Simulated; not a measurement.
# EuGaPt (Pnma): melt, quench and glass

What does a liquid and a glass of the formula of EuGaPt (Pnma) look like? Random packing, a short run at 2040 K, a quench and a relaxation.

All numbers below are computed with an electronic-structure code (DFT PBEsol, scalar-relativistic, plane waves, PAW).

### Step 1. The system as given

The cell holds 18 atoms (Eu6Ga6Pt6): a = 7.600 Å, b = 7.600 Å, c = 7.600 Å, α = 90.00°, β = 90.00°, γ = 90.00°.

The coordinates of this cell stand in the input of its own run.

The host was relaxed before at PBEsol: a = 7.062 Å, b = 4.417 Å, c = 7.690 Å, α = 90.00°, β = 90.00°, γ = 90.00° (conventional cell), 19.991 Å³/atom.

### Step 2. Relaxing the overlaps of the random packing

input.yaml

```yaml
crystal:
  lattice:
    - [7.600165506, 0.0, 0.0]
    - [0.0, 7.600165506, 0.0]
    - [0.0, 0.0, 7.600165506]
  atoms:
    - { symbol: Eu, position: [0.1051768595, 0.3178392469, 0.5831925653], spin: 7.26 }
    - { symbol: Eu, position: [0.5269249718, 0.9098353501, 0.6644368473], spin: 7.26 }
    - { symbol: Eu, position: [0.8176265313, 0.5571597398, 0.1908334899], spin: 7.26 }
    - { symbol: Eu, position: [0.493503595, 0.994062216, 0.1386024477], spin: 7.26 }
    - { symbol: Eu, position: [0.8847279204, 0.0204874447, 0.8832152047], spin: 7.26 }
    - { symbol: Eu, position: [0.1643909268, 0.704335474, 0.0262403906], spin: 7.26 }
    - { symbol: Ga, position: [0.5824110971, 0.186511567, 0.4245425845] }
    - { symbol: Ga, position: [0.4063250668, 0.518705549, 0.6387956158] }
    - { symbol: Ga, position: [0.144192374, 0.3034561575, 0.9864635345] }
    - { symbol: Ga, position: [0.1032833829, 0.9619107982, 0.435034392] }
    - { symbol: Ga, position: [0.5362794343, 0.3374095835, 0.9838506444] }
    - { symbol: Ga, position: [0.901942569, 0.593477534, 0.7434458655] }
    - { symbol: Pt, position: [0.8340432593, 0.7453458697, 0.4704447404] }
    - { symbol: Pt, position: [0.9130700728, 0.2239076987, 0.2547436892] }
    - { symbol: Pt, position: [0.7569802757, 0.2911079854, 0.7236931472] }
    - { symbol: Pt, position: [0.2236278077, 0.0225928483, 0.7936174143] }
    - { symbol: Pt, position: [0.4031722573, 0.4828006843, 0.2537786593] }
    - { symbol: Pt, position: [0.6044557181, 0.6701475939, 0.9070867523] }
basis:
  ecutwfc: 420
kpoints:
  mp_grid: { grid: [1, 1, 1] }
hamiltonian:
  xc: pbesol
scf:
  occupations: { method: gaussian, width: 0.1 }
  lower_state_search: "off"
  convergence: { dr2_threshold: 0.0001 }
output:
  forces: true
  stress: false
  eigenvalues: true
  populations: true
magnetization:
  spin_polarized: true
relax:
  adjacent_minimum: "off"
  f_tol: 0.3
  max_steps: 10
```

Run with:

```sh
$ dft run input.yaml --threads 8 --pin off --max-ram 14336MiB --backend cpu --events-out ev --progress --plain --runs-dir out
```

What it wrote:

```text
Warning: scf.convergence.dr2_threshold = 1e-4 eV is looser than this run's default, which is 1e-7 eV or tighter. The error in the forces grows as the threshold's square root, so leave the key out unless less accurate forces are enough
Warning: RAYON_NUM_THREADS=8 ignored (pool sized by the plan → 8); use --threads N
Eu: projections on atomic orbitals take those of the free atom [Kr 4d10] 4f7 5s2 5p6 5d0 6s2, of charge +0.00 (hamiltonian.pseudopotentials.projection_atoms); the dataset's partial waves leave at most 1.0e-3 of an orbital's norm unspanned inside its sphere
Engine: dft, aarch64-unknown-linux-gnu
Pseudopotentials: kind: paw
Pseudopotential: Eu, paw, valence charge 17, recommended cutoff 420 eV (normal), Eu.paw
Pseudopotential: Ga, paw, valence charge 13, recommended cutoff 420 eV (normal), Ga.paw
Pseudopotential: Pt, paw, valence charge 18, recommended cutoff 420 eV (normal), Pt.paw
Functional definition: PBEsol
  exchange = pbesol_x
  correlation = pbesol_c
Crystal: 18 atoms, lattice volume = 439.005 Å³
Basis set: ecut = 420 eV, 8601 PW (Γ), exchange–correlation on 108×108×108 points (8 copies of the dense FFT grid, shifted against one another)
Bands: 199, of which v1, the nominal top of the filled ones, is band 144 counted from 1 (143 counted from 0)
Symmetry: 1 space group operations
Space group: P1 (ITA 1), of the structure as read, at distance tolerance 7.6e-5 Å
Magnetic group: BNS 1.1 (UNI 1), of the structure as read, at distance tolerance 7.6e-5 Å
k-points: 1
Non-local potential: Eu, projectors of the file, l = 0: 3, l = 1: 2, l = 2: 2, l = 3: 3
Non-local potential: Ga, projectors of the file, l = 0: 2, l = 1: 2, l = 2: 3, l = 3: 1
Non-local potential: Pt, projectors of the file, l = 0: 3, l = 1: 2, l = 2: 2, l = 3: 1
PAW form: soft (Blöchl's): semilocal exchange-correlation on the pseudo side does not see the compensation charge
PAW frozen core: Eu, regenerated for the run's functional, and the local potential with it (the file was generated under x = pbe(κ = 0.804, μ = 0.2195149727645171), c = pbe(β = 0.06672455060314922))
PAW frozen core: Ga, regenerated for the run's functional, and the local potential with it (the file was generated under x = pbe(κ = 0.804, μ = 0.2195149727645171), c = pbe(β = 0.06672455060314922))
PAW frozen core: Pt, regenerated for the run's functional, and the local potential with it (the file was generated under x = pbe(κ = 0.804, μ = 0.2195149727645171), c = pbe(β = 0.06672455060314922))
PAW one-centre angular grid: Eu, 590 points (default); XC on 64 Gauss nodes
PAW one-centre angular grid: Ga, 590 points (default); XC on 64 Gauss nodes
PAW one-centre angular grid: Pt, 590 points (default); XC on 64 Gauss nodes
Initial density: superposition of atomic densities (chi_scale 0.1, normalization cell)
Starting moments: Σ|m| = 43.56 μB on 6 of 18 sites
Initial wavefunctions: pseudopotential atomic-orbital guess
Functional: x = pbesol(κ = 0.804, μ = 0.12345679012345678), c = pbesol(β = 0.046)
SCF iter   1: F=—  HF=-148746.950956 eV  |F-HF|=—  |Δ(HF+E_count)|=         —  Δρ=2.31e-1 (↑2.31e-1 ↓1.72e-1)  dr2=5.55e1  dr2_m=1.59e2  M=45.050 μB ∫|m|=46.601 μB  β_m=1.00  ethr=3.10e-3  ⟨swp⟩=6.0  Hψ=1329  notcnv=0
preconditioner: auto → Kerker (q_TF=auto, 2.543 Å⁻¹)  [metal: Δε(μ)=0.013 eV  Ē_g=10.356 eV  σ=0.100 eV  W_gap=0.07  n_scr=122 (ndim 8)  ℏωp=26.8 eV  f_vac=0.002  D(μ)=12.68/eV (n_scr^D=80)]
spin=Collinear: Kerker preconditioning applied to the charge; magnetization (m = ρ↑ − ρ↓) channel mixes plain (no charge-response kernel on spin).
SCF iter   2: F=—  HF=-148708.291646 eV  |F-HF|=—  |Δ(HF+E_count)|=    3.87e1  Δρ=2.93e-2 (↑2.93e-2 ↓2.38e-2)  dr2=8.69e0  dr2_m=1.31e0  M=42.758 μB ∫|m|=43.694 μB  β_m=0.30  ethr=3.10e-3  ⟨swp⟩=3.5  Hψ=925  notcnv=0  defer=55
preconditioner: auto → Resta (q_TF=auto, 2.543 Å⁻¹)  ε∞=7.0  [insulator: Δε(μ)=0.112 eV  Ē_g=10.917 eV  σ=0.100 eV  W_gap=0.52  n_scr=122 (ndim 8)  ℏωp=26.8 eV  f_vac=0.001  D(μ)=23.93/eV (n_scr^D=250)  ε∞_Penn≈7.0]
[... 31 lines left out ...]
SCF iter  31: F=-148753.684166 eV  HF=-148753.684198 eV  |F-HF|=3.12e-5  |Δ(HF+E_count)|=   2.71e-6  Δρ=8.63e-5 (↑8.63e-5 ↓2.65e-5)  dr2=3.50e-5  dr2_m=1.02e-5  M=42.121 μB ∫|m|=42.923 μB  ethr=3.47e-8  ⟨swp⟩=10.5  Hψ=1966  notcnv=0
SCF 1 converged in 31 iterations: F = -148753.684166 eV  dr2 = 3.50e-5
relax step   1: F+E_penalty+E_count = -148753.68416645 eV  Δ(F+E_penalty+E_count) = +0.000e0 eV  max|allowed force component| = 2.360e0 eV/Å  Δτ_max = 0.0000 Å  (31 SCF iters, accepted)
[... 27 lines left out ...]
relax step   2: F+E_penalty+E_count = -148755.65921935 eV  Δ(F+E_penalty+E_count) = -1.975e0 eV  max|allowed force component| = 1.472e0 eV/Å  Δτ_max = 0.1948 Å  (20 SCF iters, accepted)
[... 96 lines left out ...]
relax step   5: F+E_penalty+E_count = -148758.48408567 eV  Δ(F+E_penalty+E_count) = -7.452e-1 eV  max|allowed force component| = 5.077e-1 eV/Å  Δτ_max = 0.1918 Å  (24 SCF iters, accepted)
[... 193 lines left out ...]
relax step  10: F+E_penalty+E_count = -148760.78903073 eV  Δ(F+E_penalty+E_count) = -3.456e-1 eV  max|allowed force component| = 3.160e-1 eV/Å  Δτ_max = 0.1951 Å  (34 SCF iters, accepted)
Step failed. What follows is not a result of the run: it is the report of the last solve that finished, which converged after 34 SCF iterations.
Magnetization: 41.7749 μB (164.8874 up, 123.1126 down)
Absolute magnetization: 42.5145 μB (∫|ρ↑−ρ↓|, with the PAW one-centre terms)
Spin contamination: 0.1742 ħ² per cell (⟨S²⟩ above its minimum at these occupations)
Per-site moments (μB) at R_I (Å): [(6.7102486792381635, 1.25841399704996), (6.559341075587773, 1.1302258816146298), (6.665489550789408, 1.2068848214505996), (6.756631971673499, 1.284197956356111), (6.600731500688979, 1.1103880611268513), (6.7815759391092865, 1.244067594052958), (-0.0022815507545013982, 1.0075478705092744), (-0.009567085879411913, 1.035450691546917), (0.0002562638094233006, 0.9823987740213144), (4.054851638954834e-5, 1.0877910106904698), (-0.0032630155095681444, 1.0090119770281856), (0.029454560635328253, 1.02884166909969), (-0.04120519893258089, 1.02884166909969), (-0.012798302350913083, 0.9823987740213144), (-0.027085506090629114, 1.0075478705092744), (-0.05650241014722326, 1.040557984448823), (-0.040765565261870834, 1.035450691546917), (-0.05825341051956418, 1.0641869305812979)]
Free energy (F): -148760.789031 eV
Harris-Foulkes:  -148760.789088 eV  (|F-HF|=5.72e-5)
Internal energy: -148760.702100 eV  (E = F + TS)
E sigma→0 (E₀):  -148760.745565 eV
Entropy (-TS):   -0.086931 eV (-4.830 meV/atom)
Fermi energy:    12.031179 eV
--- Per-component energies (eV) ---
  E_band       = -1941.690222
  E_kinetic    = 6654.064538
  E_local      = -38747.005383  (includes V_loc(G=0)·N_el)
  E_nonlocal   = 6582.485359
  E_hartree    = 16238.999788
  E_xc         = -3040.108299
  E_vxc        = -3390.797401  (∫ρ·V_xc dr)
  E_paw        = -105290.302132  (= ΣΔE_a)
  E_vpaw       = -5518.342150  (= ΣTr[D̂ρ^β])
  E_aug_tail   = 0.000418  (compensation charges beyond the density's cutoff)
  E_ewald      = -31169.257129
  E_core_change = 10.420741  (= ΣΔE_core)
  E_smearing   = -0.086931  (= −TS)
  E_closure    = -0.000000  (closes the sum)
  Σ components = -148760.789031   (vs F -148760.789031, Δ=0.00e0)
--- Forces (eV/Å), atoms counted from 1 ---
  atom   1  Eu     0.10416593     0.07212333     0.05573072
  atom   2  Eu     0.11763175     0.12905674     0.00581995
  atom   3  Eu    -0.03397087    -0.01074609    -0.12931532
  atom   4  Eu     0.09458788    -0.04645606    -0.06941063
  atom   5  Eu     0.04073898     0.02299349    -0.11844332
  atom   6  Eu     0.04337752    -0.12418190     0.31604387
  atom   7  Ga     0.05834307     0.21963402     0.07171935
  atom   8  Ga    -0.20885661     0.16544432    -0.24744477
  atom   9  Ga     0.05794428    -0.21310068     0.13689477
  atom  10  Ga    -0.03720979    -0.01462222     0.00069281
  atom  11  Ga    -0.04992467    -0.03713719    -0.12613934
  atom  12  Ga    -0.15172584    -0.11404740    -0.10832697
  atom  13  Pt     0.18767445    -0.04718649     0.05898144
  atom  14  Pt    -0.23699434     0.02945284    -0.03329434
  atom  15  Pt    -0.01057831     0.08230009     0.07562763
  atom  16  Pt     0.19324654    -0.12490207     0.17326125
  atom  17  Pt    -0.03962851    -0.01873587     0.02033796
  atom  18  Pt    -0.12767628     0.03044104    -0.08275689
  max |Σ_I F_I| component: 1.15e-3 eV/Å
--- Band table (eV) ---
[... 2 lines left out ...]
End of that report.
Error: geometry relaxation did not converge after 10 steps: max|allowed force component| = 3.16e-1 eV/Å (threshold 3.0e-1). Raise `relax.max_steps` over both its present limit and 10, loosen `relax.f_tol`, or start from a geometry closer to equilibrium. Where this run's directory can be resumed (`checkpoint.write`), a resume goes on for up to `relax.max_steps` more
```

Wall time 62 s (8 threads of Arm Neoverse V2, shared host); peak memory 0.92 GiB.

The steps of the relaxation:

```csv
step,energy from step 1 (eV/cell),largest force component (eV/Å)
1,0.0000,2.3598
2,-1.9751,1.4716
3,-3.1334,0.8835
4,-4.0547,0.6506
5,-4.7999,0.5077
6,-5.3654,0.4653
7,-5.8818,0.3942
8,-6.3990,0.4576
9,-6.7593,0.4434
10,-7.1049,0.3160
```

Step 1 is the start. The run ended unconverged after 10 steps.

The atom that moved most is Ga7, by 1.19 Å.

### Step 3. The hot run at 2040 K

input.yaml

```yaml
crystal:
  lattice:
    - [7.600165506, 0.0, 0.0]
    - [0.0, 7.600165506, 0.0]
    - [0.0, 0.0, 7.600165506]
  atoms:
    - { symbol: Eu, position: [0.0892997658, 0.3280262776, 0.5798868454], spin: 7.26 }
    - { symbol: Eu, position: [0.5222413903, 0.9736144554, 0.6289132778], spin: 7.26 }
    - { symbol: Eu, position: [0.7404441384, 0.5467833558, 0.1642865539], spin: 7.26 }
    - { symbol: Eu, position: [0.5306564702, 0.9868906136, 0.1688451388], spin: 7.26 }
    - { symbol: Eu, position: [0.8768881408, -0.010687662, 0.902723236], spin: 7.26 }
    - { symbol: Eu, position: [0.2128193128, 0.6581269837, 0.1121101901], spin: 7.26 }
    - { symbol: Ga, position: [0.7050535933, 0.2816175514, 0.4464400147] }
    - { symbol: Ga, position: [0.4909999653, 0.5643496838, 0.5351346621] }
    - { symbol: Ga, position: [0.1779340198, 0.2116081549, 1.0874156613] }
    - { symbol: Ga, position: [0.1710739061, 0.9435215581, 0.4237531403] }
    - { symbol: Ga, position: [0.4570989931, 0.3583973267, 0.951678091] }
    - { symbol: Ga, position: [0.8017880657, 0.6421387792, 0.6751725335] }
    - { symbol: Pt, position: [0.8318995152, 0.8356012767, 0.411805111] }
    - { symbol: Pt, position: [0.9306657854, 0.1366582082, 0.2647123932] }
    - { symbol: Pt, position: [0.716810311, 0.3227054724, 0.7649655781] }
    - { symbol: Pt, position: [0.2176494708, 0.0275941359, 0.8140563512] }
    - { symbol: Pt, position: [0.4005668031, 0.3533062534, 0.2977162798] }
    - { symbol: Pt, position: [0.5282444174, 0.6808410943, 0.8724027121] }
basis:
  ecutwfc: 420
kpoints:
  mp_grid: { grid: [1, 1, 1] }
hamiltonian:
  xc: pbesol
scf:
  occupations: { method: gaussian, width: 0.1 }
  lower_state_search: "off"
  convergence: { dr2_threshold: 1.0e-06 }
output:
  forces: true
  stress: true
  eigenvalues: true
  populations: true
magnetization:
  spin_polarized: true
md:
  timestep: 3.0
  n_steps: 114
  ensemble: nvt_langevin
  friction: 0.04
  temperature: 2040
  initial_velocities: maxwell_boltzmann
  seed: 566924
```

Run with:

```sh
$ dft run input.yaml --threads 8 --pin off --max-ram 14336MiB --backend cpu --events-out ev --progress --plain --runs-dir out
```

What it wrote, cut to the lines that bear on the results:

```text
Warning: md: disabling space-group detection — thermal motion breaks the input geometry's symmetry, so no spatial operation reduces the k-mesh or symmetrises the density; time reversal is kept, so that k and −k are solved as one point where they differ and the mesh holds both, and exact [...]
Warning: scf.convergence.dr2_threshold = 1e-6 eV is looser than this run's default, which is 1e-7 eV or tighter. The error in the forces grows as the threshold's square root, so leave the key out unless less accurate forces are enough
Warning: output.stress: scf.convergence.dr2_threshold = 1e-6 eV is looser than the 1.8e-9 eV advised for a printed stress (1e-10 eV for each atom of the cell: 18). What an SCF threshold leaves in a stress goes as its square root, and in the free energy as the threshold itself, and one [...]
Warning: RAYON_NUM_THREADS=8 ignored (pool sized by the plan → 8); use --threads N
[...]
k-points: 1
[...]
Starting moments: Σ|m| = 43.56 μB on 6 of 18 sites
[...]
SCF iter   1: F=—  HF=-148753.630543 eV  |F-HF|=—  |Δ(HF+E_count)|=         —  Δρ=2.34e-1 (↑2.34e-1 ↓1.74e-1)  dr2=4.81e1  dr2_m=1.63e2  M=43.490 μB ∫|m|=45.754 μB  β_m=1.00  ethr=3.10e-3  ⟨swp⟩=6.0  Hψ=1338  notcnv=0
[...]
spin=Collinear: Kerker preconditioning applied to the charge; magnetization (m = ρ↑ − ρ↓) channel mixes plain (no charge-response kernel on spin).
[...]
spin=Collinear: Resta preconditioning applied to the charge; magnetization (m = ρ↑ − ρ↓) channel mixes plain (no charge-response kernel on spin).
[...]
spin-set hold released at iteration 8 (site moments contracting): the magnetisation degrees of freedom join the quasi-Newton model from the next iteration; the mixer history was flushed
[...]
SCF iter  22: F=—  HF=-148760.796231 eV  |F-HF|=—  |Δ(HF+E_count)|=   1.56e-2  Δρ=6.91e-3 (↑6.91e-3 ↓3.50e-4)  dr2=2.71e-1  dr2_m=4.79e-2  M=41.740 μB ∫|m|=42.475 μB  β_m=0.32  ethr=1.63e-4  ⟨swp⟩=2.0  Hψ=427  notcnv=0  defer=52
```

### Step 4. More of the same log: melt, thermostat set to 2040 K

Output, continued, cut to the lines that bear on the results:

```text
SCF iter  23: F=—  HF=-148760.800895 eV  |F-HF|=—  |Δ(HF+E_count)|=   4.66e-3  Δρ=7.25e-3 (↑7.25e-3 ↓6.31e-4)  dr2=2.98e-1  dr2_m=5.27e-2  M=41.860 μB ∫|m|=42.600 μB  β_m=0.20  ethr=9.40e-5  ⟨swp⟩=4.0  Hψ=403  notcnv=0  defer=52
[...]
md step    36: t =   108.00 fs  T =  1605.8 K  F+E_penalty+E_count = -148757.28442501 eV  E_kin = 3.736185 eV  P_inst = 0.0242 GPa  (26 SCF iters)
[...]
md step    48: t =   144.00 fs  T =  2098.3 K  F+E_penalty+E_count = -148757.06483365 eV  E_kin = 4.882168 eV  P_inst = 0.4607 GPa  (28 SCF iters)
md step    49: t =   147.00 fs  T =  1963.5 K  F+E_penalty+E_count = -148757.05552904 eV  E_kin = 4.568479 eV  P_inst = 0.3464 GPa  (27 SCF iters)
```

### Step 5. The log goes on: melt, thermostat set to 2040 K

The log, continued, cut to the lines that bear on the results:

```text
md step    50: t =   150.00 fs  T =  1755.3 K  F+E_penalty+E_count = -148757.01469695 eV  E_kin = 4.083960 eV  P_inst = 0.2273 GPa  (24 SCF iters)
[...]
md step    66: t =   198.00 fs  T =  2074.9 K  F+E_penalty+E_count = -148757.54123539 eV  E_kin = 4.827540 eV  P_inst = 1.5328 GPa  (20 SCF iters)
[...]
     5     Eu     17.0461     7.1388
     6     Ga     13.3884     0.0015
     7     Ga     13.1278    -0.0167
     8     Ga     13.2675     0.1477
     9     Ga     13.2617    -0.0135
    10     Ga     13.2372     0.0090
    11     Ga     13.2704     0.1038
    12     Pt     17.7309    -0.0400
    13     Pt     17.6786     0.0002
    14     Pt     17.6079    -0.0447
    15     Pt     17.7904    -0.0670
    16     Pt     17.7121    -0.0296
    17     Pt     17.6561    -0.0885
  spilling = 0.001859 (of n_electrons = 288.000000)
```

It took 8.4 min on 8 threads of Arm Neoverse V2, shared host; peak memory 0.97 GiB.

### Step 6. Frames and traces

One step in 5; energies are changes from step 0; msd is the mean square displacement from the start, the centre of mass held:

```csv
time (fs),T (K),potential energy change (meV/atom),pressure (GPa),msd Ga (Å²),msd Eu (Å²),msd Pt (Å²)
0.0,1927,0.0,-2.3,0.000,0.000,0.000
15.0,2083,24.7,-1.4,0.011,0.006,0.004
30.0,1626,67.1,-0.8,0.038,0.020,0.014
45.0,1407,89.5,-0.5,0.066,0.029,0.022
60.0,1367,102.0,-0.7,0.083,0.041,0.033
75.0,2091,121.3,-0.1,0.097,0.051,0.052
90.0,1374,155.9,-0.2,0.126,0.053,0.060
105.0,1932,184.3,0.0,0.176,0.040,0.060
120.0,1732,222.8,0.7,0.215,0.035,0.072
135.0,2338,212.4,0.7,0.209,0.031,0.084
150.0,1755,209.7,0.2,0.228,0.041,0.092
165.0,1820,214.3,0.4,0.208,0.056,0.095
180.0,2231,211.8,1.2,0.181,0.071,0.105
195.0,2175,184.5,1.6,0.152,0.076,0.117
210.0,1817,179.0,1.2,0.139,0.093,0.118
225.0,2524,171.4,1.2,0.139,0.103,0.112
240.0,2064,211.2,1.4,0.170,0.104,0.108
255.0,2020,233.6,1.8,0.209,0.104,0.118
270.0,1844,197.4,0.3,0.223,0.109,0.124
285.0,1761,202.4,-0.2,0.229,0.132,0.131
300.0,2265,193.4,-0.3,0.207,0.148,0.133
315.0,2404,185.9,-0.3,0.196,0.176,0.132
330.0,1603,195.8,-0.8,0.184,0.197,0.132
342.0,2202,200.1,-0.7,0.196,0.227,0.134
```

time (fs), T (K) and a bar:
```
      0.0       1927 #################
     15.0       2083 ######################
     30.0       1626 ########
     45.0       1407 #
     60.0       1367 
     75.0       2091 ######################
     90.0       1374 
    105.0       1932 #################
    120.0       1732 ###########
    135.0       2338 ##############################
    150.0       1755 ############
    165.0       1820 ##############
    177.0       2048 #####################
    192.0       1962 ##################
    207.0       1925 #################
    222.0       1951 ##################
    237.0       2241 ###########################
    252.0       1958 ##################
    267.0       1706 ##########
    282.0       2051 #####################
    297.0       2074 ######################
    312.0       2008 ####################
    327.0       1852 ###############
    342.0       2202 ##########################
```

Pair distribution over the second half of the run:

```csv
r (Å),g Eu–Eu,g Eu–Ga,g Eu–Pt
0.68,0.00,0.00,0.00
0.84,0.00,0.00,0.00
1.00,0.00,0.00,0.00
1.16,0.00,0.00,0.00
1.32,0.00,0.00,0.00
1.48,0.00,0.00,0.00
1.64,0.00,0.00,0.00
1.80,0.00,0.00,0.00
1.96,0.00,0.00,0.00
2.12,0.00,0.00,0.00
2.28,0.00,0.00,0.00
2.44,0.00,0.00,0.02
2.60,0.00,0.07,1.10
2.76,0.12,0.88,1.64
2.92,0.25,1.85,3.20
3.08,0.49,2.07,2.74
3.24,1.81,2.27,2.00
3.40,2.77,2.09,1.77
3.56,1.42,1.90,1.26
3.72,0.91,1.24,1.04
```

First peaks of g(r) that rise above 1 (not always the tallest), and, where a minimum follows, the mean number of second-named atoms round a first-named one up to the next minimum:

```csv
pair,peak (Å),height,minimum (Å),neighbours
Eu–Eu,3.32,2.9,-,-
Eu–Ga,3.24,2.3,-,-
Eu–Pt,2.92,3.2,-,-
```

(Continued in part 2 of 4.)
